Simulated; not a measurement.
# MoS2: other elements on the same sites, part 4 of 4

What happens to the structure of MoS2 under Mo → W; S → Te? Each swap replaces an element on all its sites; cell and atoms are relaxed again.

DFT PBEsol, scalar-relativistic, plane waves, PAW. Earlier steps stand in the parts before.

**11. The relaxation (Te2Mo)**

input.yaml reads:

```yaml
crystal:
  lattice:
    - [3.4941524614, 0.0, 0.0]
    - [-1.7470762307, 3.0260247963, 0.0]
    - [0.0, 0.0, 13.9821027416]
  atoms:
    - { symbol: Mo, position: [0.6666666667, 0.3333333333, 0.25] }
    - { symbol: Mo, position: [0.3333333333, 0.6666666667, 0.75] }
    - { symbol: Te, position: [0.6666666667, 0.3333333333, 0.6208442044] }
    - { symbol: Te, position: [0.3333333333, 0.6666666667, 0.3791557956] }
    - { symbol: Te, position: [0.6666666667, 0.3333333333, 0.8791557956] }
    - { symbol: Te, position: [0.3333333333, 0.6666666667, 0.1208442044] }
basis:
  ecutwfc: 420
kpoints:
  mp_grid: { grid: [12, 12, 2] }
hamiltonian:
  xc: pbesol
scf:
  occupations: { method: gaussian, width: 0.02 }
output:
  forces: true
  stress: true
  eigenvalues: true
  write_density: true
  write_potential: true
  elf: true
  volumetric_format: npy
relax:
  adjacent_minimum: "off"
  f_tol: 0.01
  max_steps: 60
  cell: { stress_tol: 0.1 }
```

Started as:

```
> dft run input.yaml --threads 1 --pin off --max-ram 2560MiB --backend cpu --events-out ev --progress --plain --runs-dir out
```

Standard output:

```text
Warning: RAYON_NUM_THREADS=1 ignored (pool sized by the plan → 1); use --threads N
[... 7 set-up lines as earlier in the session ...]
Crystal: 6 atoms, lattice volume = 147.838 Å³
Basis set: ecut = 420 eV, 2849 PW (Γ), exchange–correlation on 48×48×192 points (8 copies of the dense FFT grid, shifted against one another)
Bands: 56, of which v1, the nominal top of the filled ones, is band 46 counted from 1 (45 counted from 0)
[... 2 set-up lines as earlier in the session ...]
k-points: 38 of 288
[... 10 set-up lines as earlier in the session ...]
SCF iter   1: F=—  HF=-37402.715017 eV  |F-HF|=—  |Δ(HF+E_count)|=         —  Δρ=5.57e-3  dr2=3.71e-2  ethr=1.77e-3  ⟨swp⟩=7.8  Hψ=8346  notcnv=0  defer=3
preconditioner: auto → Resta (q_TF=auto, 2.521 Å⁻¹)  ε∞=6.9  [insulator: Δε(μ)=0.760 eV  Ē_g=7.557 eV  σ=0.020 eV  W_gap=1.00  n_scr=52 (ndim 8)  ℏωp=18.3 eV  f_vac=0.020  D(μ)=0.00/eV (n_scr^D=0)  ε∞_Penn≈6.9]
SCF iter   2: F=—  HF=-37402.715623 eV  |F-HF|=—  |Δ(HF+E_count)|=   6.05e-4  Δρ=2.90e-3  dr2=1.14e-2  ethr=4.03e-5  ⟨swp⟩=2.8  Hψ=3557  notcnv=0  defer=104
SCF iter   3: F=—  HF=-37402.716061 eV  |F-HF|=—  |Δ(HF+E_count)|=   4.38e-4  Δρ=1.73e-3  dr2=2.03e-3  ethr=1.24e-5  ⟨swp⟩=2.0  Hψ=2559  notcnv=0  defer=104
SCF iter   4: F=—  HF=-37402.716833 eV  |F-HF|=—  |Δ(HF+E_count)|=   7.72e-4  Δρ=7.68e-4  dr2=4.16e-4  ethr=2.21e-6  ⟨swp⟩=1.6  Hψ=2121  notcnv=0  defer=104
SCF iter   5: F=—  HF=-37402.717034 eV  |F-HF|=—  |Δ(HF+E_count)|=   2.01e-4  Δρ=1.69e-4  dr2=4.18e-5  ethr=4.52e-7  ⟨swp⟩=2.3  Hψ=3033  notcnv=0  defer=104
SCF iter   6: F=—  HF=-37402.717088 eV  |F-HF|=—  |Δ(HF+E_count)|=   5.44e-5  Δρ=2.68e-5  dr2=1.09e-6  ethr=4.54e-8  ⟨swp⟩=2.0  Hψ=2644  notcnv=0  defer=104
SCF iter   7: F=—  HF=-37402.717089 eV  |F-HF|=—  |Δ(HF+E_count)|=   6.39e-7  Δρ=7.52e-6  dr2=1.33e-7  ethr=1.18e-9  ⟨swp⟩=2.1  Hψ=2847  notcnv=0  defer=104
SCF iter   8: F=-37402.717089 eV  HF=-37402.717089 eV  |F-HF|=6.55e-11  |Δ(HF+E_count)|=   2.82e-8  Δρ=1.15e-6  dr2=2.23e-9  ethr=1.09e-10  ⟨swp⟩=14.1  Hψ=13696  notcnv=0
SCF 1 converged in 8 iterations: F = -37402.717089 eV  dr2 = 2.23e-9
relax step   1: F+E_penalty+E_count = -37402.71708869 eV  Δ(F+E_penalty+E_count) = +0.000e0 eV  max|allowed force component| = 1.185e-2 eV/Å  Δτ_max = 0.0000 Å  P = -0.018 GPa  Ω = 147.838 Å³  (8 SCF iters, dr2 threshold 1.00e-7 eV, accepted)
Crystal: 6 atoms, lattice volume = 148.352 Å³
Basis set: ecut = 420 eV, 2861 PW (Γ), exchange–correlation on 48×48×192 points (8 copies of the dense FFT grid, shifted against one another)
[... 2 set-up lines as earlier in the session ...]
iter 1 solved again at ethr=7.30e-7 eV; its pass at ethr=3.10e-3 eV (dr2=6.72e-4 eV) is discarded
SCF iter   1: F=—  HF=-37402.716889 eV  |F-HF|=—  |Δ(HF+E_count)|=         —  Δρ=5.64e-4  dr2=6.43e-4  ethr=7.30e-7  ⟨swp⟩=2.8  Hψ=9863  notcnv=0
preconditioner: auto → Resta (q_TF=auto, 2.519 Å⁻¹)  ε∞=6.9  [insulator: Δε(μ)=0.778 eV  Ē_g=7.542 eV  σ=0.020 eV  W_gap=1.00  n_scr=52 (ndim 8)  ℏωp=18.3 eV  f_vac=0.016  D(μ)=0.00/eV (n_scr^D=0)  ε∞_Penn≈6.9]
SCF iter   2: F=—  HF=-37402.716795 eV  |F-HF|=—  |Δ(HF+E_count)|=   9.36e-5  Δρ=2.78e-4  dr2=1.76e-4  ethr=6.99e-7  ⟨swp⟩=2.0  Hψ=2466  notcnv=0
SCF iter   3: F=—  HF=-37402.716777 eV  |F-HF|=—  |Δ(HF+E_count)|=   1.87e-5  Δρ=1.65e-4  dr2=3.41e-5  ethr=1.92e-7  ⟨swp⟩=2.0  Hψ=2289  notcnv=0
SCF iter   4: F=—  HF=-37402.716792 eV  |F-HF|=—  |Δ(HF+E_count)|=   1.50e-5  Δρ=5.83e-5  dr2=4.66e-6  ethr=3.70e-8  ⟨swp⟩=2.1  Hψ=2491  notcnv=0
SCF iter   5: F=—  HF=-37402.716787 eV  |F-HF|=—  |Δ(HF+E_count)|=   4.73e-6  Δρ=1.11e-5  dr2=2.65e-7  ethr=5.07e-9  ⟨swp⟩=2.9  Hψ=3856  notcnv=0
SCF iter   6: F=—  HF=-37402.716787 eV  |F-HF|=—  |Δ(HF+E_count)|=   1.32e-8  Δρ=2.18e-6  dr2=2.02e-8  ethr=2.88e-10  ⟨swp⟩=2.0  Hψ=2629  notcnv=0
SCF iter   7: F=-37402.716787 eV  HF=-37402.716787 eV  |F-HF|=2.18e-11  |Δ(HF+E_count)|=   5.18e-9  Δρ=5.61e-7  dr2=7.16e-10  ethr=9.54e-12  ⟨swp⟩=8.8  Hψ=11807  notcnv=0
SCF 2 converged in 7 iterations: F = -37402.716787 eV  dr2 = 7.16e-10
relax step   2: F+E_penalty+E_count = -37402.71678686 eV  Δ(F+E_penalty+E_count) = +3.018e-4 eV  max|allowed force component| = 4.033e-2 eV/Å  Δτ_max = 0.0084 Å  P = +0.098 GPa  Ω = 148.352 Å³  energy of the carried Pulay correction = -9.876e-5 eV  (7 SCF iters, dr2 threshold 8.78e-9 eV, rejected (line search))
Crystal: 6 atoms, lattice volume = 148.010 Å³
iter 1 solved again at ethr=3.18e-7 eV; its pass at ethr=3.10e-3 eV (dr2=2.93e-4 eV) is discarded
SCF iter   1: F=—  HF=-37402.717168 eV  |F-HF|=—  |Δ(HF+E_count)|=         —  Δρ=3.74e-4  dr2=2.77e-4  ethr=3.18e-7  ⟨swp⟩=2.3  Hψ=9090  notcnv=0
preconditioner: auto → Resta (q_TF=auto, 2.520 Å⁻¹)  ε∞=6.9  [insulator: Δε(μ)=0.767 eV  Ē_g=7.544 eV  σ=0.020 eV  W_gap=1.00  n_scr=52 (ndim 8)  ℏωp=18.3 eV  f_vac=0.014  D(μ)=0.00/eV (n_scr^D=0)  ε∞_Penn≈6.9]
SCF iter   2: F=—  HF=-37402.717129 eV  |F-HF|=—  |Δ(HF+E_count)|=   3.91e-5  Δρ=1.82e-4  dr2=7.91e-5  ethr=3.01e-7  ⟨swp⟩=2.0  Hψ=2447  notcnv=0
SCF iter   3: F=—  HF=-37402.717147 eV  |F-HF|=—  |Δ(HF+E_count)|=   1.82e-5  Δρ=1.09e-4  dr2=1.50e-5  ethr=8.59e-8  ⟨swp⟩=2.0  Hψ=2260  notcnv=0
SCF iter   4: F=—  HF=-37402.717142 eV  |F-HF|=—  |Δ(HF+E_count)|=   4.82e-6  Δρ=3.98e-5  dr2=2.25e-6  ethr=1.64e-8  ⟨swp⟩=1.8  Hψ=2335  notcnv=0
SCF iter   5: F=—  HF=-37402.717129 eV  |F-HF|=—  |Δ(HF+E_count)|=   1.30e-5  Δρ=7.58e-6  dr2=1.16e-7  ethr=2.45e-9  ⟨swp⟩=2.7  Hψ=3436  notcnv=0
SCF iter   6: F=—  HF=-37402.717129 eV  |F-HF|=—  |Δ(HF+E_count)|=   1.83e-9  Δρ=1.37e-6  dr2=8.16e-9  ethr=1.26e-10  ⟨swp⟩=2.0  Hψ=2657  notcnv=0
SCF iter   7: F=—  HF=-37402.717129 eV  |F-HF|=—  |Δ(HF+E_count)|=   1.23e-9  Δρ=4.42e-7  dr2=4.99e-10  ethr=8.87e-12  ⟨swp⟩=2.6  Hψ=3345  notcnv=0
SCF iter   8: F=-37402.717129 eV  HF=-37402.717129 eV  |F-HF|=0.00e0  |Δ(HF+E_count)|=  1.02e-10  Δρ=9.91e-8  dr2=1.88e-11  ethr=1.00e-12  ⟨swp⟩=7.4  Hψ=9693  notcnv=0
SCF 3 converged in 8 iterations: F = -37402.717129 eV  dr2 = 1.88e-11
relax step   3: F+E_penalty+E_count = -37402.71712906 eV  Δ(F+E_penalty+E_count) = -4.037e-5 eV  max|allowed force component| = 3.960e-4 eV/Å  Δτ_max = 0.0028 Å  P = +0.012 GPa  Ω = 148.010 Å³  energy of the carried Pulay correction = -3.296e-5 eV  (8 SCF iters, accepted)
[... 1 set-up line as earlier in the session ...]
iter 1 solved again at ethr=1.11e-7 eV; its pass at ethr=3.10e-3 eV (dr2=1.02e-4 eV) is discarded
SCF iter   1: F=—  HF=-37402.717146 eV  |F-HF|=—  |Δ(HF+E_count)|=         —  Δρ=1.69e-6  dr2=1.01e-9  ethr=1.11e-7  ⟨swp⟩=4.0  Hψ=14354  notcnv=0
eigensolver tolerance schedule: the retry pair's looser diagonalisation over-reported the residual by 100412.12 of it (diagonalisation noise at an unbounded share of the residual, at the tolerance the schedule requests for it); recorded, not acted on — ethr = c·dr2/N_el stays at c = 1.0e-1
preconditioner: auto → Resta (q_TF=auto, 2.520 Å⁻¹)  ε∞=6.9  [insulator: Δε(μ)=0.769 eV  Ē_g=7.542 eV  σ=0.020 eV  W_gap=1.00  n_scr=52 (ndim 8)  ℏωp=18.3 eV  f_vac=0.014  D(μ)=0.00/eV (n_scr^D=0)  ε∞_Penn≈6.9]
SCF iter   2: F=—  HF=-37402.717159 eV  |F-HF|=—  |Δ(HF+E_count)|=   1.32e-5  Δρ=8.46e-7  dr2=2.82e-10  ethr=1.10e-12  ⟨swp⟩=4.0  Hψ=5994  notcnv=0
SCF iter   3: F=-37402.717159 eV  HF=-37402.717159 eV  |F-HF|=2.91e-11  |Δ(HF+E_count)|=  1.09e-10  Δρ=4.37e-7  dr2=7.51e-11  ethr=1.00e-12  ⟨swp⟩=8.0  Hψ=9735  notcnv=0
SCF 4 converged in 3 iterations: F = -37402.717159 eV  dr2 = 7.51e-11
relax step   4: F+E_penalty+E_count = -37402.71715936 eV  Δ(F+E_penalty+E_count) = -3.030e-5 eV  max|allowed force component| = 3.969e-4 eV/Å  Δτ_max = 0.0000 Å  P = +0.012 GPa  Ω = 148.010 Å³  stress off target by 3.08e-2 GPa  SCF on the basis re-selected at this cell (its energy is not comparable with the rows above)  (3 SCF iters)
basis re-selected at this cell: Δ(F+E_penalty+E_count) = -3.030e-5 eV, ΔP = -0.000 GPa vs the last step (what re-selecting the basis moved, of the pressure what is left beyond the Pulay correction that the steps carried, after the strain that the cell walked since its last selection, with what the two solves' SCF thresholds leave and, on support functions, any second-order correction that the steps lacked; it is no measure of the basis error at this ecutwfc). This SCF's stress stands 3.08e-2 GPa from its target on what of the cell is left free (relax.cell.stress_tol is 1.00e-1 GPa) and its largest allowed force component is 3.97e-4 eV/Å (relax.f_tol is 1.00e-2 eV/Å): within both
SCF converged after 3 iterations
Free energy (F): -37402.717159 eV
Harris-Foulkes:  -37402.717159 eV  (|F-HF|=2.91e-11)
Internal energy: -37402.717159 eV  (E = F + TS)
E sigma→0 (E₀):  -37402.717159 eV
Fermi energy:    12.878372 eV
--- Per-component energies (eV) ---
  E_band       = -1135.768172
  E_kinetic    = 1611.980493
  E_local      = -7370.468915  (includes V_loc(G=0)·N_el)
  E_nonlocal   = -939.182270
  E_hartree    = 4126.714523
  E_xc         = -861.033753
  E_vxc        = -877.322286  (∫ρ·V_xc dr)
  E_paw        = -24628.686131  (= ΣΔE_a)
  E_vpaw       = -1814.203007  (= ΣTr[D̂ρ^β])
  E_aug_tail   = -0.000622  (compensation charges beyond the density's cutoff)
  E_ewald      = -9343.958344
  E_core_change = 1.917859  (= ΣΔE_core)
  E_smearing   = -0.000000  (= −TS)
  E_closure    = 0.000000  (closes the sum)
  Σ components = -37402.717159   (vs F -37402.717159, Δ=0.00e0)
--- Forces (eV/Å), atoms counted from 1 ---
  atom   1  Mo    -0.00000000     0.00000000    -0.00000000
  atom   2  Mo     0.00000000    -0.00000000     0.00000000
  atom   3  Te    -0.00000000     0.00000000    -0.00039689
  atom   4  Te     0.00000000     0.00000000     0.00039689
  atom   5  Te     0.00000000     0.00000000     0.00039689
  atom   6  Te     0.00000000     0.00000000    -0.00039689
  max |Σ_I F_I| component: 4.63e-18 eV/Å
--- Stress (GPa, compression-positive) ---
        0.003265       0.000000      -0.000000
       -0.000000       0.003265       0.000000
       -0.000000       0.000000       0.030840
  P = ⅓ Tr σ = 0.0125 GPa (0.125 kbar)
--- Band table (eV; the first three rows and the last of 38) ---
  k-point 0: bands = ["-48.1756", "-48.1756", "-24.1012", "-24.1012", "-24.1009", "-24.1009", "-24.0889", "-24.0889", "-24.0887", "-24.0887", "-24.0353", "-24.0353", "-24.0338", "-24.0338", "-24.0243", "-24.0243", "-24.0228", "-24.0228", "-24.0150", "-24.0135", "-24.0059", "-24.0044", "-22.3812", "-22.3811", "-22.2080", "-22.2080", "-22.2079", "-22.2079", "-0.6085", "-0.2871", "0.2508", "0.7546", "6.5594", "7.8626", "9.3293", "10.7180", "10.7180", "10.7326", "10.7326", "11.4024", "11.5116", "11.5116", "11.5450", "11.5450", "12.1427", "12.4947", "15.5238", "15.5238", "15.6550", "15.6550", "15.7550", "15.7550", "16.0070", "16.0070", "18.2599", "18.7710"]
  k-point 1: bands = ["-48.1756", "-48.1756", "-24.1011", "-24.1011", "-24.1011", "-24.1011", "-24.0888", "-24.0888", "-24.0888", "-24.0888", "-24.0346", "-24.0346", "-24.0346", "-24.0346", "-24.0235", "-24.0235", "-24.0235", "-24.0235", "-24.0143", "-24.0143", "-24.0051", "-24.0051", "-22.3811", "-22.3811", "-22.2080", "-22.2080", "-22.2080", "-22.2080", "-0.4853", "-0.4853", "0.5368", "0.5368", "7.0593", "7.0593", "10.4139", "10.4139", "10.7252", "10.7252", "10.7252", "10.7252", "11.5284", "11.5284", "11.5284", "11.5284", "12.4046", "12.4046", "15.5618", "15.5618", "15.5618", "15.5618", "15.9080", "15.9080", "15.9080", "15.9080", "18.6124", "18.6124"]
  k-point 2: bands = ["-48.1749", "-48.1749", "-24.1005", "-24.1002", "-24.0995", "-24.0992", "-24.0901", "-24.0899", "-24.0873", "-24.0871", "-24.0359", "-24.0357", "-24.0343", "-24.0343", "-24.0264", "-24.0250", "-24.0244", "-24.0230", "-24.0142", "-24.0129", "-24.0050", "-24.0036", "-22.3760", "-22.3760", "-22.2183", "-22.2183", "-22.2099", "-22.2099", "-0.5073", "-0.1871", "0.3258", "0.8204", "6.6719", "7.9699", "9.2828", "10.4915", "10.5158", "10.7984", "10.8193", "11.1097", "11.3751", "11.4159", "11.4343", "11.5156", "12.3708", "12.4014", "15.1381", "15.2510", "15.2825", "15.4099", "15.5119", "15.5683", "15.7714", "15.8087", "18.6980", "19.2126"]
  k-point 37: bands = ["-48.1640", "-48.1640", "-24.1075", "-24.1075", "-24.0828", "-24.0828", "-24.0758", "-24.0758", "-24.0752", "-24.0752", "-24.0551", "-24.0551", "-24.0425", "-24.0425", "-24.0299", "-24.0299", "-24.0296", "-24.0296", "-24.0065", "-24.0065", "-23.9912", "-23.9912", "-22.3327", "-22.3327", "-22.2958", "-22.2958", "-22.2868", "-22.2868", "2.0047", "2.0047", "2.1883", "2.1883", "7.6639", "7.6639", "7.8118", "7.8118", "8.4340", "8.4340", "8.8762", "8.8762", "9.7610", "9.7610", "10.5149", "10.5149", "12.3131", "12.3131", "13.5617", "13.5617", "14.1244", "14.1244", "14.9686", "14.9686", "16.2112", "16.2112", "17.5214", "17.5214"]
--- Relaxed structure (3 steps of the walk, 2 accepted, 1 SCFs on fresh bases) ---
  F+E_penalty+E_count = -37402.71715936 eV   max|allowed force component| = 3.969e-4 eV/Å   (the final SCF, on the basis selected at the relaxed cell)
  cell:  # Å, volume = 148.0095 Å³
    - [3.494139674273751, 0.0, -1.6969099606142075e-34]
    - [-1.7470698371368756, 3.026013722292152, 8.484549803071037e-35]
    - [-5.941518999304468e-34, 0.0, 13.998401519155934]
  atoms:
    - { symbol: Mo, position: [0.6666666666666665, 0.33333333333333326, 0.24999999999999997] }
    - { symbol: Mo, position: [0.33333333333333326, 0.6666666666666665, 0.7499999999999999] }
    - { symbol: Te, position: [0.6666666666666665, 0.33333333333333326, 0.6210450870458508] }
    - { symbol: Te, position: [0.33333333333333326, 0.6666666666666665, 0.37895491295414907] }
    - { symbol: Te, position: [0.6666666666666665, 0.33333333333333326, 0.878954912954149] }
    - { symbol: Te, position: [0.33333333333333326, 0.6666666666666665, 0.12104508704585089] }
```

Run time: 44 s. Hardware: 1 thread of Intel Xeon Platinum 8488C (Sapphire Rapids), shared host; peak memory 0.62 GiB.

Step by step:

| step | energy from step 1 (eV/cell) | largest force component (eV/Å) | pressure (GPa) | volume (Å³) |
| --- | --- | --- | --- | --- |
| 1 | 0.0000 | 0.0118 | -0.02 | 147.84 |
| 2 | 0.0003 | 0.0403 | 0.10 | 148.35 |
| 3 | 0.0000 | 0.0004 | 0.01 | 148.01 |
| 4 | -0.0001 | 0.0004 | 0.01 | 148.01 |

Step 1 is the start. Step 4 repeats the geometry before it on a plane-wave basis chosen anew for that cell, so its energy need not be comparable with the rows above. Step 2 was tried and not accepted.

|  | before | after | change |
| --- | --- | --- | --- |
| a (Å) | 3.494 | 3.494 | 0.0 % |
| b (Å) | 3.494 | 3.494 | 0.0 % |
| c (Å) | 13.982 | 13.998 | +0.1 % |
| volume (Å³/atom) | 24.64 | 24.67 | +0.1 % |
| shortest distance (Å) | 2.708 | 2.707 | 0.0 % |
| space group (0.01 Å) | P6_3/mmc | P6_3/mmc | same |

The run keeps the 24 symmetry operations of the start, so it could not have lowered the symmetry.

Density in a lattice plane of the grid's cell (edges 3.49 and 14.00 Å, at 0.333 of the third edge), which holds Mo and Te.

Ten even steps from '0' (0.04 e/Å³) to '9' (12.52 e/Å³):
```
000000
000292
000171
000000
000000
000000
000171
000292
000000
000000
000000
000000
000000
000020
000353
000020
000000
000000
000000
000000
```
Columns run along the first of these edges and rows up along the second, over one cell in 6 and 20 even steps from the bottom left corner. Atoms in the plane (fractional): Mo at (0.67, 0.25), Te at (0.67, 0.62), Te at (0.67, 0.88).

ELF in the same plane.

Ten even steps from ' ' (0.01) to '@' (0.74):
```
**  **@@%%@@
##::##==  ==
##--##==  ==
==..==##++##
::--::::::::
==..==##++##
##--##==  ==
##::##==  ==
**  **@@%%@@
  ..  ::++::
**@@**..  ..
######==..==
##**##==::==
==**==++@@++
::==::@@--@@
==**==++@@++
##**##==::==
######==..==
**@@**..  ..
  ..  ::++::
```
Columns run along the first of these edges and rows up along the second, over one cell in 6 and 20 even steps from the bottom left corner. Atoms in the plane (fractional): Mo at (0.67, 0.25), Te at (0.67, 0.62), Te at (0.67, 0.88).

Both are smooth fields of the valence electrons: close to the nuclei they are not physical.

Outside the cores ELF peaks at 0.78 beside Te, off the lines to its neighbours, 1.3 Å from Te; 0.63 on the Te–Mo line, 1.2 Å from Te.

**12. The gap over the whole zone (Te2Mo)**

input.yaml reads:

```yaml
crystal:
  lattice:
    - [3.4941396743, 0.0, 0.0]
    - [-1.7470698371, 3.0260137223, 0.0]
    - [0.0, 0.0, 13.9984015192]
  atoms:
    - { symbol: Mo, position: [0.6666666667, 0.3333333333, 0.25] }
    - { symbol: Mo, position: [0.3333333333, 0.6666666667, 0.75] }
    - { symbol: Te, position: [0.6666666667, 0.3333333333, 0.621045087] }
    - { symbol: Te, position: [0.3333333333, 0.6666666667, 0.378954913] }
    - { symbol: Te, position: [0.6666666667, 0.3333333333, 0.878954913] }
    - { symbol: Te, position: [0.3333333333, 0.6666666667, 0.121045087] }
basis:
  ecutwfc: 420
kpoints:
  mp_grid: { grid: [12, 12, 2] }
  band_path: { path: [VBM, CBM], npoints: 2 }
hamiltonian:
  xc: pbesol
scf:
  occupations: { method: gaussian, width: 0.02 }
output:
  forces: true
  stress: true
  eigenvalues: true
checkpoint:
  read: start.run
  write: ck
  compress: false
  write_wavefunctions: false
  write_every: 100000
```

Started as:

```
> dft run input.yaml --threads 1 --pin off --max-ram 2560MiB --backend cpu --events-out ev --progress --plain --runs-dir out
```

Standard output, shortened:

```text
Warning: RAYON_NUM_THREADS=1 ignored (pool sized by the plan → 1); use --threads N
[...]
[... 4 set-up lines as earlier in the session ...]
[...]
Crystal: 6 atoms, lattice volume = 148.010 Å³
[...]
  atom   3  Te    -0.00000000     0.00000000    -0.00039476
  atom   4  Te     0.00000000    -0.00000000     0.00039476
  atom   5  Te     0.00000000     0.00000000     0.00039476
  atom   6  Te     0.00000000    -0.00000000    -0.00039476
[...]
--- Stress (GPa, compression-positive) ---
        0.003259       0.000000       0.000000
       -0.000000       0.003259       0.000000
        0.000000       0.000000       0.030836
  P = ⅓ Tr σ = 0.0125 GPa (0.125 kbar)
--- Band table (eV; the first three rows and the last of 38) ---
[...]
```

It took 30 s on 1 thread of Intel Xeon Platinum 8488C (Sapphire Rapids), shared host; peak memory 0.58 GiB.

bands.tsv puts the valence top at k = (0.000, 0.000, 0.000) and the conduction bottom at (0.195, 0.198, 0.000) (fractions of the reciprocal vectors), 0.713 eV apart.

**13. The crystals compared**

| swap | formula | volume (Å³/atom) | a (Å) | b (Å) | c (Å) | gap (eV) | space group | ΔH_f (eV/atom) |
| --- | --- | --- | --- | --- | --- | --- | --- | --- |
| none | MoS2 | 17.93 | 3.141 | 3.141 | 12.585 | 0.97 i | P6_3/mmc (194) | -0.972 |
| Mo → W | WS2 | 18.16 | 3.146 | 3.146 | 12.709 | 1.10 i | P6_3/mmc (194) | -0.910 |
| S → Te | Te2Mo | 24.67 | 3.494 | 3.494 | 13.998 | 0.71 i | P6_3/mmc (194) | -0.287 |

Lengths are those of the computed cell. Gaps are Kohn-Sham gaps over the whole zone (d direct, i indirect). Formation energies count from the elements' standard states in the same functional (gases as molecules), at zero temperature and without zero-point motion.

**14. Outcome**

This closing draws on all 4 parts.

| quantity | value |
| --- | --- |
| Mo → W (WS2) | 18.16 Å³/atom, gap 1.10 eV, ΔH_f -0.91 eV/atom |
| S → Te (Te2Mo) | 24.67 Å³/atom, gap 0.71 eV, ΔH_f -0.29 eV/atom |
| step 5, run with hubbard.sites [{species: W, l: d, u_eff: 20.0}] (against step 4) | converged, 27 SCF cycles; not a sound result |

In words: The volume per atom runs from +1.3 % (WS2) to +37.6 % (Te2Mo) against the relaxed parent. All keep a gap; it moves most in Te2Mo, from 0.97 to 0.71 eV. MoS2 has the lowest formation energy in this structure (-0.97 eV/atom). A negative value alone does not show stability: other structures and competing compounds were not computed. These runs have no spin-orbit coupling; with Te, W it would split and shift bands. Layers here are held mostly by dispersion, which this level lacks, so their spacing and the stiffness across them are unreliable there. Measured lattice constant a of WS2: 3.1532 Å (quoted in “Random anion distribution in MSxSe2−x (M = Mo, W) crystals and nanosheets”, 2018, pmc:9078701). This calculation gives 3.146 Å (-0.2 %). That is the cell relaxed with PBEsol. A measured lattice constant c of WS2 is 12.323 Å (quoted in “Random anion distribution in MSxSe2−x (M = Mo, W) crystals and nanosheets”, 2018, pmc:9078701); the calculated 12.709 Å misses it by +3.1 %. 2 values of this kind are on record (12.32 to 12.323 Å); this one was drawn at random among those near their median, those with a stated uncertainty first. The calculation is for a static lattice.
